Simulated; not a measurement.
# Se: energies, forces and stress near the listed structure, part 2 of 2

How do energy, forces, pressure and gap of Se change under further strains and shifts, swapped elements? Each case is one self-consistent run.

DFT PBE, scalar-relativistic, plane waves, PAW. The steps go on from the part before.

**9. A distortion of lower symmetry**

The change: strain xx, yy, zz, yz, xz, xy = +3.5, +3.2, +2.3, -0.1, -0.1, -1.0 %.

input.yaml reads:

```yaml
crystal:
  lattice:
    - [2.9095791552, -0.0281056302, -0.0021079223]
    - [-0.0281056302, 2.8991519664, -0.003569415]
    - [-0.0021079223, -0.003569415, 2.8761615609]
  atoms:
    - { symbol: Se, position: [0.0, 0.0, 0.0] }
basis:
  ecutwfc: 420
kpoints:
  mp_grid: { grid: [12, 12, 12] }
hamiltonian:
  xc: pbe
scf:
  occupations: { method: gaussian, width: 0.1 }
output:
  forces: true
  stress: true
  eigenvalues: true
  write_density: true
  write_potential: true
  elf: true
  volumetric_format: npy
```

Launch:

```console
$ dft run input.yaml --threads 1 --pin off --max-ram 1331MiB --backend cpu --events-out ev --progress --plain --runs-dir out
```

What it wrote (excerpt; [...] marks lines left out):

```text
Warning: RAYON_NUM_THREADS=1 ignored (pool sized by the plan → 1); use --threads N
[...]
Pseudopotentials: kind: paw
Pseudopotential: Se, paw, valence charge 16, recommended cutoff 420 eV (normal), Se.paw
Functional definition: PBE
[...]
Crystal: 1 atoms, lattice volume = 24.259 Å³
Basis set: ecut = 420 eV, 461 PW (Γ), exchange–correlation on 40×40×40 points (8 copies of the dense FFT grid, shifted against one another)
Bands: 12, of which v1, the nominal top of the filled ones, is band 8 counted from 1 (7 counted from 0)
Symmetry: 2 space group operations
Space group: P-1 (ITA 2), of the structure as read, at distance tolerance 2.9e-5 Å
k-points: 868 of 1728
[...]
SCF iter   1: F=—  HF=-5468.881122 eV  |F-HF|=—  |Δ(HF+E_count)|=         —  Δρ=1.18e-3  dr2=2.93e-4  ethr=1.77e-3  ⟨swp⟩=5.1  Hψ=63054  notcnv=0
[...]
SCF iter   6: F=-5468.881347 eV  HF=-5468.881347 eV  |F-HF|=3.24e-9  |Δ(HF+E_count)|=   1.81e-7  Δρ=4.83e-6  dr2=5.90e-9  ethr=6.25e-10  ⟨swp⟩=5.4  Hψ=57626  notcnv=0
[...]
SCF converged after 6 iterations
Free energy (F): -5468.881347 eV
[...]
E sigma→0 (E₀):  -5468.879827 eV
Entropy (-TS):   -0.003040 eV (-3.040 meV/atom)
Fermi energy:    8.617902 eV
[...]
--- Forces (eV/Å), atoms counted from 1 ---
  atom   1  Se     0.00000000     0.00000000     0.00000000
[...]
--- Stress (GPa, compression-positive) ---
       -4.290801       0.277643       0.011515
        0.277643      -4.083233       0.023665
        0.011515       0.023665      -3.781044
  P = ⅓ Tr σ = -4.0517 GPa (-40.517 kbar)
--- Band table (eV; the first three rows and the last of 868) ---
  k-point 0: bands = ["-39.8206", "-39.8120", "-39.8039", "-39.7987", "-39.7961", "-6.8316", "9.7534", "9.8777", "10.0441", "16.0683", "16.4947", "16.6204"]
[...]
```

Run time: 34 s. Hardware: 1 thread of an x86-64 CPU, shared host; peak memory 0.51 GiB.

Density in a lattice plane of the grid's cell (edges 2.91 and 2.88 Å, at 0.000 of the third edge), which holds Se.

Ten even steps from '0' (0.06 e/Å³) to '9' (45.38 e/Å³):
```
764210000000000000001246
443100000000000000000134
211000000000000000000011
000000000000000000000000
000000000000000000000000
000000000000000000000000
000000000000000000000000
000000000000000000000000
000000000000000000000000
000000000000000000000000
000000000000000000000000
000000000000000000000000
000000000000000000000000
000000000000000000000000
000000000000000000000000
000000000000000000000000
211000000000000000000011
443100000000000000000134
764210000000000000001246
985310000000000000001358
```
Columns run along the first of these edges and rows up along the second, over one cell in 24 and 20 even steps from the bottom left corner. Atoms in the plane (fractional): Se at (0.00, 0.00).

ELF in the same plane.

Values, 12 rows by 12 columns:
```
0.27 0.40 0.65 0.78 0.74 0.55 0.42 0.55 0.74 0.78 0.65 0.40
0.57 0.64 0.74 0.77 0.69 0.48 0.35 0.48 0.69 0.77 0.74 0.64
0.76 0.77 0.77 0.72 0.59 0.36 0.25 0.37 0.59 0.72 0.77 0.77
0.75 0.73 0.69 0.59 0.42 0.22 0.15 0.22 0.42 0.59 0.69 0.74
0.58 0.55 0.48 0.37 0.22 0.11 0.08 0.11 0.22 0.37 0.48 0.55
0.46 0.43 0.36 0.25 0.15 0.08 0.06 0.08 0.15 0.25 0.36 0.43
0.58 0.55 0.48 0.37 0.22 0.11 0.08 0.11 0.22 0.37 0.48 0.55
0.75 0.74 0.69 0.59 0.42 0.22 0.15 0.22 0.42 0.59 0.69 0.73
0.76 0.77 0.77 0.72 0.59 0.37 0.25 0.36 0.59 0.72 0.77 0.77
0.57 0.64 0.74 0.77 0.69 0.48 0.35 0.48 0.69 0.77 0.74 0.64
0.27 0.40 0.65 0.78 0.74 0.55 0.42 0.55 0.74 0.78 0.65 0.40
0.14 0.28 0.58 0.77 0.76 0.58 0.45 0.58 0.76 0.77 0.58 0.28
```
Columns run along the first of these edges and rows up along the second, over one cell in 12 and 12 even steps from the bottom left corner. Atoms in the plane (fractional): Se at (0.00, 0.00).

Both are smooth fields of the valence electrons: close to the nuclei they are not physical.

The highest ELF values outside the cores: 0.79 in the shell around Se, 0.8 Å from Se.

**10. Changed: mp_grid.shift [0.5, 0.5, 0.5]**

Changes to input.yaml since step 9:

```diff
@@ -10,3 +10,3 @@
 kpoints:
-  mp_grid: { grid: [12, 12, 12] }
+  mp_grid: { grid: [12, 12, 12], shift: [0.5, 0.5, 0.5] }
 hamiltonian:
@@ -17,7 +17,3 @@
   forces: true
+  eigenvalues: true
   stress: true
-  eigenvalues: true
-  write_density: true
-  write_potential: true
-  elf: true
-  volumetric_format: npy
```

Launch:

```console
$ dft run input.yaml --threads 1 --pin off --max-ram 1331MiB --backend cpu --events-out ev --progress --plain --runs-dir out
```

What it wrote (excerpt; [...] marks lines left out):

```text
Warning: RAYON_NUM_THREADS=1 ignored (pool sized by the plan → 1); use --threads N
[...]
Pseudopotentials: kind: paw
Pseudopotential: Se, paw, valence charge 16, recommended cutoff 420 eV (normal), Se.paw
Functional definition: PBE
[...]
Crystal: 1 atoms, lattice volume = 24.259 Å³
Basis set: ecut = 420 eV, 461 PW (Γ), exchange–correlation on 40×40×40 points (8 copies of the dense FFT grid, shifted against one another)
Bands: 12, of which v1, the nominal top of the filled ones, is band 8 counted from 1 (7 counted from 0)
Symmetry: 2 space group operations
Space group: P-1 (ITA 2), of the structure as read, at distance tolerance 2.9e-5 Å
k-points: 864 of 1728
[...]
SCF iter   1: F=—  HF=-5468.881642 eV  |F-HF|=—  |Δ(HF+E_count)|=         —  Δρ=1.08e-3  dr2=2.49e-4  ethr=1.77e-3  ⟨swp⟩=5.2  Hψ=63167  notcnv=0
[...]
SCF iter   6: F=-5468.881864 eV  HF=-5468.881864 eV  |F-HF|=1.94e-10  |Δ(HF+E_count)|=   1.64e-9  Δρ=1.32e-6  dr2=3.55e-10  ethr=2.96e-11  ⟨swp⟩=1.9  Hψ=34414  notcnv=0
[...]
SCF converged after 6 iterations
Free energy (F): -5468.881864 eV
[...]
E sigma→0 (E₀):  -5468.880260 eV
Entropy (-TS):   -0.003207 eV (-3.207 meV/atom)
Fermi energy:    8.597020 eV
[...]
--- Forces (eV/Å), atoms counted from 1 ---
  atom   1  Se     0.00000000     0.00000000     0.00000000
[...]
--- Stress (GPa, compression-positive) ---
       -4.065712       0.222007       0.018784
        0.222007      -4.073238       0.028654
        0.018784       0.028654      -4.063609
  P = ⅓ Tr σ = -4.0675 GPa (-40.675 kbar)
--- Band table (eV; the first three rows and the last of 864) ---
  k-point 0: bands = ["-39.8228", "-39.8131", "-39.8065", "-39.8011", "-39.7977", "-6.7647", "9.5262", "9.6502", "9.8104", "16.4315", "16.8644", "16.9924"]
[...]
```

It took 25 s on 1 thread of an x86-64 CPU, shared host; peak memory 0.53 GiB.

| run | ending | energy change | pressure (GPa) | gap (eV) | force (eV/Å) | cycles | time |
| --- | --- | --- | --- | --- | --- | --- | --- |
| step 9 | converged | 0 | -4.1 | 0.00 | 0.00 | 6 | 34 s |
| variant | converged | -0.5 meV/atom | -4.1 | 0.00 | 0.00 | 6 | 25 s |

Changing the k-point mesh moves the energy by -0.5 meV/atom. Sampling errors of the energy have no fixed sign.

**11. Summary of results**

This closing draws on all 2 parts.

| step | case | energy (meV/atom) | pressure (GPa) | largest force (eV/Å) | gap on the mesh (eV) |
| --- | --- | --- | --- | --- | --- |
| 3 | one element swapped, cell strained: Se → S | n/a | 0.3 | 0.00 | 0.00 |
| 5 | a distortion of lower symmetry | +0.0 | -0.3 | 0.00 | 0.00 |
| 8 | one element swapped, cell strained: Se → O | n/a | -1.5 | 0.00 | 0.00 |
| 9 | a distortion of lower symmetry | +14.9* | -4.1 | 0.00 | 0.00 |

Energies are counted from step 5, with the smearing taken to zero; a star marks another k mesh, which can shift energies by itself, so starred rows don't rank against the others. Other atoms or functionals have another zero of energy (n/a). A gap of 0.00 means none on the mesh at this level.

In words: The distorted cells of the listed formula and level show no gap on the mesh. 
